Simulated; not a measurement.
# CdSeO3: a trial structure relaxed, part 3 of 3

The task: take a trial cell of CdSeO3 to zero force and stress.

DFT PBE, scalar-relativistic, plane waves, PAW.

### 6 Second relaxation, mesh chosen anew

Contents of input.yaml:

```yaml
crystal:
  lattice:
    - [4.1139371711, 0.0, 0.0]
    - [0.0, 4.1139371711, 0.0]
    - [0.0, 0.0, 4.1385855366]
  atoms:
    - { symbol: Cd, position: [0.0, 0.0, 0.0] }
    - { symbol: Se, position: [0.5, 0.5, 0.5] }
    - { symbol: O, position: [0.0, 0.0, 0.5] }
    - { symbol: O, position: [0.0, 0.5, 0.0] }
    - { symbol: O, position: [0.5, 0.0, 0.0] }
basis:
  ecutwfc: 420
kpoints:
  mp_grid: { grid: [10, 10, 10] }
hamiltonian:
  xc: pbe
scf:
  occupations: { method: gaussian, width: 0.1 }
output:
  forces: true
  stress: true
  eigenvalues: true
relax:
  adjacent_minimum: "off"
  f_tol: 0.01
  max_steps: 80
  cell: { stress_tol: 0.05 }
```

On the command line:

```bash
> dft run input.yaml --threads 1 --pin off --max-ram 2560MiB --backend cpu --events-out ev --progress --plain --runs-dir out
```

Standard output:

```text
Warning: RAYON_NUM_THREADS=1 ignored (pool sized by the plan → 1); use --threads N
Engine: dft, x86_64-unknown-linux-gnu
Pseudopotentials: kind: paw
Pseudopotential: Cd, paw, valence charge 20, recommended cutoff 420 eV (normal), Cd.paw
Pseudopotential: Se, paw, valence charge 16, recommended cutoff 420 eV (normal), Se.paw
Pseudopotential: O, paw, valence charge 6, recommended cutoff 420 eV (normal), O.paw
Functional definition: PBE
  parameter kappa = 0.804
  parameter beta = 0.06672455060314922
  exchange = pbe_x(kappa = kappa, mu = beta*pi^2/3)
  correlation = pbe_c(beta = beta)
Crystal: 5 atoms, lattice volume = 70.043 Å³
Basis set: ecut = 420 eV, 1357 PW (Γ), exchange–correlation on 60×60×60 points (8 copies of the dense FFT grid, shifted against one another)
Bands: 33, of which v1, the nominal top of the filled ones, is band 27 counted from 1 (26 counted from 0)
Symmetry: 16 space group operations
Space group: P4/mmm (ITA 123), of the structure as read, at distance tolerance 4.1e-5 Å
k-points: 126 of 1000
Non-local potential: Cd, projectors of the file, l = 0: 3, l = 1: 2, l = 2: 2, l = 3: 1
Non-local potential: Se, projectors of the file, l = 0: 2, l = 1: 2, l = 2: 3, l = 3: 1
Non-local potential: O, projectors of the file, l = 0: 2, l = 1: 2, l = 2: 1
PAW form: soft (Blöchl's): semilocal exchange-correlation on the pseudo side does not see the compensation charge
PAW one-centre angular grid: Cd, 590 points (default); XC on 64 Gauss nodes
PAW one-centre angular grid: Se, 590 points (default); XC on 64 Gauss nodes
PAW one-centre angular grid: O, 110 points (default); XC on 64 Gauss nodes
Initial density: superposition of atomic densities (neutral atoms: chi_scale 0, normalization atom), corrected by the library's trained network
Initial wavefunctions: pseudopotential atomic-orbital guess
Functional: x = pbe(κ = 0.804, μ = 0.2195149727645171), c = pbe(β = 0.06672455060314922)
SCF iter   1: F=—  HF=-15415.540647 eV  |F-HF|=—  |Δ(HF+E_count)|=         —  Δρ=1.19e-2  dr2=7.25e-2  ethr=1.77e-3  ⟨swp⟩=5.4  Hψ=15514  notcnv=0
preconditioner: auto → Kerker (q_TF=auto, 2.613 Å⁻¹)  [metal: Δε(μ)=0.006 eV  Ē_g=11.884 eV  σ=0.100 eV  W_gap=0.04  n_scr=18 (ndim 8)  ℏωp=26.6 eV  f_vac=0.008  D(μ)=3.98/eV (n_scr^D=32)]
SCF iter   2: F=—  HF=-15415.532741 eV  |F-HF|=—  |Δ(HF+E_count)|=   7.91e-3  Δρ=5.16e-3  dr2=1.90e-2  ethr=1.34e-4  ⟨swp⟩=1.0  Hψ=5166  notcnv=0
SCF iter   3: F=—  HF=-15415.529448 eV  |F-HF|=—  |Δ(HF+E_count)|=   3.29e-3  Δρ=8.25e-4  dr2=1.31e-3  ethr=3.52e-5  ⟨swp⟩=1.0  Hψ=3996  notcnv=0
SCF iter   4: F=—  HF=-15415.529322 eV  |F-HF|=—  |Δ(HF+E_count)|=   1.26e-4  Δρ=4.03e-4  dr2=9.01e-5  ethr=2.43e-6  ⟨swp⟩=1.0  Hψ=3996  notcnv=0
SCF iter   5: F=—  HF=-15415.528753 eV  |F-HF|=—  |Δ(HF+E_count)|=   5.69e-4  Δρ=8.53e-5  dr2=4.31e-6  ethr=1.67e-7  ⟨swp⟩=2.9  Hψ=6499  notcnv=0
SCF iter   6: F=—  HF=-15415.528753 eV  |F-HF|=—  |Δ(HF+E_count)|=   2.06e-7  Δρ=4.16e-5  dr2=1.45e-6  ethr=7.97e-9  ⟨swp⟩=2.0  Hψ=6749  notcnv=0
SCF iter   7: F=—  HF=-15415.528754 eV  |F-HF|=—  |Δ(HF+E_count)|=   5.93e-7  Δρ=1.26e-5  dr2=1.12e-7  ethr=2.68e-9  ⟨swp⟩=2.0  Hψ=5717  notcnv=0
SCF iter   8: F=-15415.528754 eV  HF=-15415.528754 eV  |F-HF|=8.21e-9  |Δ(HF+E_count)|=   7.36e-8  Δρ=3.63e-6  dr2=9.08e-9  ethr=1.85e-10  ⟨swp⟩=7.3  Hψ=14543  notcnv=0
SCF 1 converged in 8 iterations: F = -15415.528754 eV  dr2 = 9.08e-9
relax step   1: F+E_penalty+E_count = -15415.52875397 eV  Δ(F+E_penalty+E_count) = +0.000e0 eV  max|allowed force component| = 5.443e-29 eV/Å  Δτ_max = 0.0000 Å  P = -0.133 GPa  Ω = 70.043 Å³  (8 SCF iters, dr2 threshold 1.00e-7 eV, accepted)
Crystal: 5 atoms, lattice volume = 69.965 Å³
Initial density: handed on by an earlier stage of this run
Initial wavefunctions: those handed on with the density
iter 1 solved again at ethr=2.00e-6 eV; its pass at ethr=3.10e-3 eV (dr2=1.08e-3 eV) is discarded
SCF iter   1: F=—  HF=-15415.530139 eV  |F-HF|=—  |Δ(HF+E_count)|=         —  Δρ=1.10e-3  dr2=1.03e-3  ethr=2.00e-6  ⟨swp⟩=2.5  Hψ=16911  notcnv=0
preconditioner: auto → Kerker (q_TF=auto, 2.613 Å⁻¹)  [metal: Δε(μ)=0.004 eV  Ē_g=11.904 eV  σ=0.100 eV  W_gap=0.02  n_scr=18 (ndim 8)  ℏωp=26.6 eV  f_vac=0.004  D(μ)=3.21/eV (n_scr^D=26)]
SCF iter   2: F=—  HF=-15415.530076 eV  |F-HF|=—  |Δ(HF+E_count)|=   6.35e-5  Δρ=5.03e-4  dr2=2.58e-4  ethr=1.91e-6  ⟨swp⟩=1.0  Hψ=4158  notcnv=0
SCF iter   3: F=—  HF=-15415.529495 eV  |F-HF|=—  |Δ(HF+E_count)|=   5.80e-4  Δρ=5.50e-5  dr2=2.98e-6  ethr=4.77e-7  ⟨swp⟩=1.0  Hψ=4159  notcnv=0
iter 4 did not close the SCF: its close was put off for the readings that it lacked (scf_convergence_deferred on its scf_iter line)
SCF iter   4: F=-15415.529495 eV  HF=-15415.529495 eV  |F-HF|=4.32e-8  |Δ(HF+E_count)|=   4.16e-7  Δρ=1.18e-5  dr2=1.58e-7  ethr=5.52e-9  ⟨swp⟩=2.1  Hψ=5018  notcnv=0
iter 5 did not close the SCF: its close was put off for the readings that it lacked (scf_convergence_deferred on its scf_iter line)
SCF iter   5: F=-15415.529495 eV  HF=-15415.529495 eV  |F-HF|=1.72e-8  |Δ(HF+E_count)|=   5.50e-9  Δρ=6.74e-6  dr2=4.32e-8  ethr=2.93e-10  ⟨swp⟩=2.1  Hψ=7049  notcnv=0
SCF iter   6: F=-15415.529495 eV  HF=-15415.529495 eV  |F-HF|=1.27e-10  |Δ(HF+E_count)|=   2.47e-9  Δρ=2.16e-6  dr2=4.17e-9  ethr=7.99e-11  ⟨swp⟩=1.9  Hψ=12658  notcnv=0
SCF 2 converged in 6 iterations: F = -15415.529495 eV  dr2 = 4.17e-9
relax step   2: F+E_penalty+E_count = -15415.52949492 eV  Δ(F+E_penalty+E_count) = -7.410e-4 eV  max|allowed force component| = 3.897e-29 eV/Å  Δτ_max = 0.0000 Å  P = -0.020 GPa  Ω = 69.965 Å³  energy of the carried Pulay correction = +2.699e-4 eV  (6 SCF iters, dr2 threshold 5.00e-7 eV, accepted)
Crystal: 5 atoms, lattice volume = 69.988 Å³
iter 1 solved again at ethr=5.15e-6 eV; its pass at ethr=3.10e-3 eV (dr2=2.78e-3 eV) is discarded
SCF iter   1: F=—  HF=-15415.530431 eV  |F-HF|=—  |Δ(HF+E_count)|=         —  Δρ=1.77e-3  dr2=2.65e-3  ethr=5.15e-6  ⟨swp⟩=2.2  Hψ=16572  notcnv=0
preconditioner: auto → Kerker (q_TF=auto, 2.613 Å⁻¹)  [metal: Δε(μ)=0.013 eV  Ē_g=11.910 eV  σ=0.100 eV  W_gap=0.07  n_scr=18 (ndim 8)  ℏωp=26.6 eV  f_vac=0.004  D(μ)=3.19/eV (n_scr^D=26)]
SCF iter   2: F=—  HF=-15415.530262 eV  |F-HF|=—  |Δ(HF+E_count)|=   1.69e-4  Δρ=8.03e-4  dr2=6.55e-4  ethr=4.91e-6  ⟨swp⟩=1.0  Hψ=4158  notcnv=0
SCF iter   3: F=—  HF=-15415.530205 eV  |F-HF|=—  |Δ(HF+E_count)|=   5.72e-5  Δρ=8.53e-5  dr2=7.60e-6  ethr=1.21e-6  ⟨swp⟩=1.0  Hψ=4158  notcnv=0
SCF iter   4: F=—  HF=-15415.529646 eV  |F-HF|=—  |Δ(HF+E_count)|=   5.59e-4  Δρ=2.18e-5  dr2=4.40e-7  ethr=1.41e-8  ⟨swp⟩=2.0  Hψ=6269  notcnv=0
iter 5 did not close the SCF: its close was put off for the readings that it lacked (scf_convergence_deferred on its scf_iter line)
SCF iter   5: F=-15415.529646 eV  HF=-15415.529646 eV  |F-HF|=8.70e-8  |Δ(HF+E_count)|=   3.07e-8  Δρ=8.73e-6  dr2=9.86e-8  ethr=8.15e-10  ⟨swp⟩=2.0  Hψ=6768  notcnv=0
SCF iter   6: F=-15415.529646 eV  HF=-15415.529646 eV  |F-HF|=6.11e-9  |Δ(HF+E_count)|=   2.80e-8  Δρ=5.36e-6  dr2=1.18e-8  ethr=1.83e-10  ⟨swp⟩=2.0  Hψ=13454  notcnv=0
SCF 3 converged in 6 iterations: F = -15415.529646 eV  dr2 = 1.18e-8
relax step   3: F+E_penalty+E_count = -15415.52964561 eV  Δ(F+E_penalty+E_count) = -1.507e-4 eV  max|allowed force component| = 1.282e-30 eV/Å  Δτ_max = 0.0000 Å  P = -0.058 GPa  Ω = 69.988 Å³  energy of the carried Pulay correction = +1.925e-4 eV  (6 SCF iters, dr2 threshold 2.91e-7 eV, accepted)
Crystal: 5 atoms, lattice volume = 69.950 Å³
iter 1 solved again at ethr=7.13e-8 eV; its pass at ethr=3.10e-3 eV (dr2=3.85e-5 eV) is discarded
SCF iter   1: F=—  HF=-15415.530345 eV  |F-HF|=—  |Δ(HF+E_count)|=         —  Δρ=2.01e-4  dr2=3.68e-5  ethr=7.13e-8  ⟨swp⟩=2.5  Hψ=17377  notcnv=0
preconditioner: auto → Kerker (q_TF=auto, 2.613 Å⁻¹)  [metal: Δε(μ)=0.017 eV  Ē_g=11.914 eV  σ=0.100 eV  W_gap=0.09  n_scr=18 (ndim 8)  ℏωp=26.6 eV  f_vac=0.004  D(μ)=3.19/eV (n_scr^D=26)]
SCF iter   2: F=—  HF=-15415.529792 eV  |F-HF|=—  |Δ(HF+E_count)|=   5.53e-4  Δρ=9.16e-5  dr2=9.27e-6  ethr=6.82e-8  ⟨swp⟩=1.8  Hψ=4589  notcnv=0
SCF iter   3: F=—  HF=-15415.529785 eV  |F-HF|=—  |Δ(HF+E_count)|=   7.45e-6  Δρ=1.20e-5  dr2=1.81e-7  ethr=1.72e-8  ⟨swp⟩=1.0  Hψ=4158  notcnv=0
SCF iter   4: F=—  HF=-15415.529785 eV  |F-HF|=—  |Δ(HF+E_count)|=   1.62e-8  Δρ=2.93e-6  dr2=1.49e-8  ethr=3.34e-10  ⟨swp⟩=1.2  Hψ=4362  notcnv=0
iter 5 did not close the SCF: its close was put off for the readings that it lacked (scf_convergence_deferred on its scf_iter line)
SCF iter   5: F=-15415.529785 eV  HF=-15415.529785 eV  |F-HF|=1.19e-9  |Δ(HF+E_count)|=   1.68e-9  Δρ=1.41e-6  dr2=1.46e-9  ethr=2.76e-11  ⟨swp⟩=2.0  Hψ=6711  notcnv=0
SCF iter   6: F=-15415.529785 eV  HF=-15415.529785 eV  |F-HF|=3.09e-11  |Δ(HF+E_count)|=  5.35e-10  Δρ=7.38e-7  dr2=5.14e-10  ethr=2.69e-12  ⟨swp⟩=1.8  Hψ=12704  notcnv=0
SCF 4 converged in 6 iterations: F = -15415.529785 eV  dr2 = 5.14e-10
relax step   4: F+E_penalty+E_count = -15415.52978473 eV  Δ(F+E_penalty+E_count) = -1.391e-4 eV  max|allowed force component| = 3.313e-30 eV/Å  Δτ_max = 0.0000 Å  P = -0.001 GPa  Ω = 69.950 Å³  energy of the carried Pulay correction = +3.218e-4 eV  (6 SCF iters, dr2 threshold 1.44e-8 eV, accepted)
Initial wavefunctions: pseudopotential atomic-orbital guess (no wavefunctions were taken with the density)
iter 1 solved again at ethr=1.64e-7 eV; its pass at ethr=3.10e-3 eV (dr2=8.88e-5 eV) is discarded
SCF iter   1: F=—  HF=-15415.529980 eV  |F-HF|=—  |Δ(HF+E_count)|=         —  Δρ=3.20e-5  dr2=9.35e-8  ethr=1.64e-7  ⟨swp⟩=3.0  Hψ=24841  notcnv=0
preconditioner: auto → Kerker (q_TF=auto, 2.613 Å⁻¹)  [metal: Δε(μ)=0.016 eV  Ē_g=11.914 eV  σ=0.100 eV  W_gap=0.09  n_scr=18 (ndim 8)  ℏωp=26.6 eV  f_vac=0.004  D(μ)=3.18/eV (n_scr^D=26)]
SCF iter   2: F=—  HF=-15415.529426 eV  |F-HF|=—  |Δ(HF+E_count)|=   5.55e-4  Δρ=1.62e-5  dr2=2.70e-8  ethr=1.73e-10  ⟨swp⟩=3.0  Hψ=8200  notcnv=0
SCF iter   3: F=—  HF=-15415.529426 eV  |F-HF|=—  |Δ(HF+E_count)|=   7.98e-8  Δρ=6.62e-6  dr2=4.73e-9  ethr=5.00e-11  ⟨swp⟩=2.0  Hψ=6299  notcnv=0
SCF iter   4: F=—  HF=-15415.529426 eV  |F-HF|=—  |Δ(HF+E_count)|=   1.86e-8  Δρ=9.20e-7  dr2=2.02e-10  ethr=8.76e-12  ⟨swp⟩=2.0  Hψ=6423  notcnv=0
iter 5 did not close the SCF: its close was put off for the readings that it lacked (scf_convergence_deferred on its scf_iter line)
SCF iter   5: F=-15415.529426 eV  HF=-15415.529426 eV  |F-HF|=1.82e-12  |Δ(HF+E_count)|=  2.98e-10  Δρ=2.25e-7  dr2=3.35e-11  ethr=1.00e-12  ⟨swp⟩=2.0  Hψ=7006  notcnv=0
SCF iter   6: F=-15415.529426 eV  HF=-15415.529426 eV  |F-HF|=3.64e-12  |Δ(HF+E_count)|=    0.00e0  Δρ=1.05e-7  dr2=9.25e-12  ethr=1.00e-12  ⟨swp⟩=2.5  Hψ=12396  notcnv=0
SCF 5 converged in 6 iterations: F = -15415.529426 eV  dr2 = 9.25e-12
relax step   5: F+E_penalty+E_count = -15415.52942584 eV  Δ(F+E_penalty+E_count) = +3.589e-4 eV  max|allowed force component| = 1.041e-29 eV/Å  Δτ_max = 0.0000 Å  P = -0.008 GPa  Ω = 69.950 Å³  stress off target by 3.45e-2 GPa  SCF on the basis re-selected at this cell (its energy is not comparable with the rows above)  (6 SCF iters)
basis re-selected at this cell: Δ(F+E_penalty+E_count) = +3.589e-4 eV, ΔP = -0.007 GPa vs the last step (what re-selecting the basis moved, of the pressure what is left beyond the Pulay correction that the steps carried, after the strain that the cell walked since its last selection, with what the two solves' SCF thresholds leave and, on support functions, any second-order correction that the steps lacked; it is no measure of the basis error at this ecutwfc). This SCF's stress stands 3.45e-2 GPa from its target on what of the cell is left free (relax.cell.stress_tol is 5.00e-2 GPa) and its largest allowed force component is 1.04e-29 eV/Å (relax.f_tol is 1.00e-2 eV/Å): within both
SCF converged after 6 iterations
Free energy (F): -15415.529426 eV
Harris-Foulkes:  -15415.529426 eV  (|F-HF|=3.64e-12)
Internal energy: -15415.513509 eV  (E = F + TS)
E sigma→0 (E₀):  -15415.521468 eV
Entropy (-TS):   -0.015916 eV (-3.183 meV/atom)
Fermi energy:    7.916197 eV
--- Per-component energies (eV) ---
  E_band       = -874.036534
  E_kinetic    = 1129.382202
  E_local      = -6546.624005  (includes V_loc(G=0)·N_el)
  E_nonlocal   = -412.667014
  E_hartree    = 2986.980066
  E_xc         = -495.059329
  E_vxc        = -592.734033  (∫ρ·V_xc dr)
  E_paw        = -6465.991605  (= ΣΔE_a)
  E_vpaw       = -425.359917  (= ΣTr[D̂ρ^β])
  E_aug_tail   = 0.006210  (compensation charges beyond the density's cutoff)
  E_ewald      = -5611.540035
  E_smearing   = -0.015916  (= −TS)
  E_closure    = 0.000000  (closes the sum)
  Σ components = -15415.529426   (vs F -15415.529426, Δ=0.00e0)
--- Forces (eV/Å), atoms counted from 1 ---
  atom   1  Cd     0.00000000     0.00000000     0.00000000
  atom   2  Se    -0.00000000    -0.00000000     0.00000000
  atom   3  O      0.00000000     0.00000000     0.00000000
  atom   4  O      0.00000000     0.00000000     0.00000000
  atom   5  O      0.00000000     0.00000000     0.00000000
  max |Σ_I F_I| component: 2.05e-29 eV/Å
--- Stress (GPa, compression-positive) ---
        0.005255       0.000000       0.000000
        0.000000       0.005255       0.000000
        0.000000       0.000000      -0.034453
  P = ⅓ Tr σ = -0.0080 GPa (-0.080 kbar)
--- Band table (eV; the first three rows and the last of 126) ---
  k-point 0: bands = ["-93.2013", "-54.2633", "-54.2633", "-54.2629", "-40.9777", "-40.9777", "-40.9770", "-40.9770", "-40.9770", "-9.9776", "-8.9705", "-8.9695", "-4.1846", "0.9887", "0.9890", "0.9890", "2.1014", "2.1028", "3.5576", "3.5583", "3.5583", "6.0536", "6.0536", "6.0546", "6.6301", "6.6302", "6.6302", "9.0403", "9.0407", "9.0407", "13.7697", "16.5544", "16.5562"]
  k-point 1: bands = ["-93.2013", "-54.2633", "-54.2633", "-54.2629", "-40.9777", "-40.9777", "-40.9770", "-40.9770", "-40.9770", "-9.9428", "-8.9690", "-8.9634", "-4.2081", "0.9572", "0.9572", "0.9892", "1.6758", "2.1029", "3.6241", "3.6241", "3.9023", "6.0483", "6.0483", "6.1537", "6.5963", "6.6352", "6.6352", "8.8406", "8.9835", "8.9835", "13.9946", "16.6798", "16.7801"]
  k-point 2: bands = ["-93.2013", "-54.2633", "-54.2633", "-54.2630", "-40.9777", "-40.9777", "-40.9770", "-40.9770", "-40.9770", "-9.8474", "-8.9652", "-8.9499", "-4.2679", "0.8789", "0.8789", "0.9267", "0.9906", "2.1033", "3.8000", "3.8000", "4.4702", "6.0249", "6.0249", "6.3974", "6.5095", "6.6468", "6.6468", "8.3360", "8.8401", "8.8401", "14.6011", "17.0198", "17.3653"]
  k-point 125: bands = ["-93.2013", "-54.2637", "-54.2637", "-54.2632", "-40.9775", "-40.9775", "-40.9770", "-40.9770", "-40.9770", "-8.8105", "-8.8105", "-8.8098", "-4.3056", "-0.6992", "-0.6967", "0.2871", "0.2880", "0.2880", "1.6024", "4.4558", "4.4558", "4.4573", "7.4406", "7.4406", "7.4416", "9.2289", "9.2323", "9.3540", "9.3546", "9.3546", "16.7340", "16.7347", "16.7347"]
--- Relaxed structure (4 steps of the walk, 4 accepted, 1 SCFs on fresh bases) ---
  F+E_penalty+E_count = -15415.52942584 eV   max|allowed force component| = 1.041e-29 eV/Å   (the final SCF, on the basis selected at the relaxed cell)
  cell:  # Å, volume = 69.9499 Å³
    - [4.119904250918807, -1.0811806192267122e-34, 0.0]
    - [-1.0811806192267122e-34, 4.119904250918807, 0.0]
    - [0.0, 0.0, 4.1210984391434415]
  atoms:
    - { symbol: Cd, position: [1.3751836686715375e-35, -5.8518453986022884e-36, 0.0] }
    - { symbol: Se, position: [0.5, 0.5, 0.5] }
    - { symbol: O, position: [7.59276940468647e-35, 5.8518453986022884e-36, 0.5] }
    - { symbol: O, position: [-3.9646252575530515e-35, 0.5, 0.0] }
    - { symbol: O, position: [0.5, 5.851845398602287e-36, 0.0] }
```

It took 2.3 min on 1 thread of AMD EPYC (Zen 3), shared host; peak memory 0.54 GiB.

The steps of the relaxation:

| step | energy from step 1 (eV/cell) | largest force component (eV/Å) | pressure (GPa) | volume (Å³) |
| --- | --- | --- | --- | --- |
| 1 | 0.0000 | 0.0000 | -0.13 | 70.04 |
| 2 | -0.0007 | 0.0000 | -0.02 | 69.96 |
| 3 | -0.0009 | 0.0000 | -0.06 | 69.99 |
| 4 | -0.0010 | 0.0000 | 0.00 | 69.95 |
| 5 | -0.0007 | 0.0000 | -0.01 | 69.95 |

Step 1 is the start. Step 5 repeats the geometry before it on a plane-wave basis chosen anew for that cell, so its energy need not be comparable with the rows above.

|  | before | after | change |
| --- | --- | --- | --- |
| a (Å) | 4.114 | 4.120 | +0.1 % |
| b (Å) | 4.114 | 4.120 | +0.1 % |
| c (Å) | 4.139 | 4.121 | -0.4 % |
| volume (Å³/atom) | 14.01 | 13.99 | -0.1 % |
| shortest distance (Å) | 2.057 | 2.060 | +0.1 % |
| space group (0.01 Å) | P4/mmm | Pm-3m | changed |

The run keeps the 16 symmetry operations of the start, so it could not have lowered the symmetry.

### 7 Outcome

This closing draws on all 3 parts. Changes of volume or cell count from the first structure of part 1.

```
                                                              quantity                                                                      value
                                symmetry at the end (tolerance 0.05 Å)                                                space group Pm-3m (No. 221)
                                                     conventional cell  a = 4.120 Å, b = 4.120 Å, c = 4.120 Å, α = 90.00°, β = 90.00°, γ = 90.00°
                                                                volume                                                              13.99 Å³/atom
energy over the elements (uncorrected; H, N, O, F and Cl as molecules)                                                              +0.58 eV/atom
                                                       gap on the mesh                                                               none (metal)
```

The symmetry goes from space group P4/mmm (No. 123) to space group Pm-3m (No. 221) (read at 0.05 Å; 0.001 Å gives P4/mmm (No. 123)), and the volume per atom shrinks by 5.6 % from the first guess. The formation energy is positive, so the separate elements lie lower. No finished test with a distortion of lower symmetry is shown, so the end may be a saddle point. Some metallic runs here have no spin polarisation while others do; where cell and settings agree, the difference is what magnetism gains. Other magnetic orders were not searched.
